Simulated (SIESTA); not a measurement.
Runs of SIESTA 5.4.2 on HfB. Symmetry: Fm-3m, No. 225, cubic system. The conventional cell has a = 4.620 Å, b = 4.620 Å, c = 4.620 Å, α = 90.00°, β = 90.00°, γ = 90.00°. Hf (site symmetry m-3m) has 6 B at 2.31 Å as nearest neighbours. B (site symmetry m-3m) is surrounded by 6 Hf at 2.31 Å. 

| task | level | potentials or basis | cell | k mesh | force tolerance | optimiser | stress tolerance (GPa) | grid cutoff | energy shift | gap on the mesh (eV) | pressure (GPa) | relaxed volume (Å³/atom) |
| --- | --- | --- | --- | --- | --- | --- | --- | --- | --- | --- | --- | --- |
| relaxation of the atoms | PBEGcGxLO | PseudoDojo 0.4 standard (PBE files), TZP (energy shift 0.01 Ry) | atoms relaxed | 10 × 10 × 10 | 0.02 eV/Å | - | - | 800 Ry | 0.01 Ry | none | 22.7 | - |
| relaxation of cell and atoms | PBEsol | PseudoDojo 0.5 standard (PBE files), DZP (energy shift 0.002 Ry) | relaxed | 8 × 8 × 8 | 0.01 eV/Å | Broyden | 0.05 | 1200 Ry | 0.002 Ry | none | 0.0 | (a) |
| single point | PBE | PseudoDojo 0.4 standard (PBE files), DZP (energy shift 0.002 Ry) | as given | 10 × 10 × 10 | - | - | - | 800 Ry | 0.002 Ry | none | 31.8 | - |
| relaxation of cell and atoms | APBE | PseudoDojo 0.4 standard (PBE files), DZP (energy shift 0.002 Ry) | relaxed | 8 × 8 × 8 | 0.01 eV/Å | Broyden | 0.05 | 1200 Ry | 0.002 Ry | none | 0.0 | 14.31 |

Alike in all rows: no spin polarisation; smearing fermi-dirac 0.05 eV.

Task: Estimate the missing entries.

Result: (a) 13.86.

Caveats: semicore shells carry a single zeta, which can move pressures by several GPa and volumes by a few percent; the basis of atomic orbitals isn't converged, which shifts pressures, moduli and gaps; the potentials were made for another functional, which shifts forces and pressure (some runs); the volume moved by +12 % from the deposited cell, more than functionals usually miss (some runs); the pressure on the cell as given is tens of GPa (some runs); the volume moved by over 15 % (some runs); the volume moved by +16 % from the deposited cell, more than functionals usually miss (some runs).

A k mesh can miss the band edges, and the runs leave out spin-orbit coupling on Hf.

A gap of «none» marks a metal or a gap under the smearing width.

Not every run made on this cell is shown here.

Wall time of the runs with 2 atoms in the input: PBEGcGxLO relaxation, 73 s; PBE single point, 2.1 min; PBEsol cell relaxation, 10 min; APBE cell relaxation, 12 min. They ran on one thread of Arm Neoverse V1 or Arm Neoverse V2. Launch command of the longest: `siesta HfB.fdf > HfB.out 2>&1`. Each time covers all that its run computed. The hosts were shared with other jobs, which can slow a run.
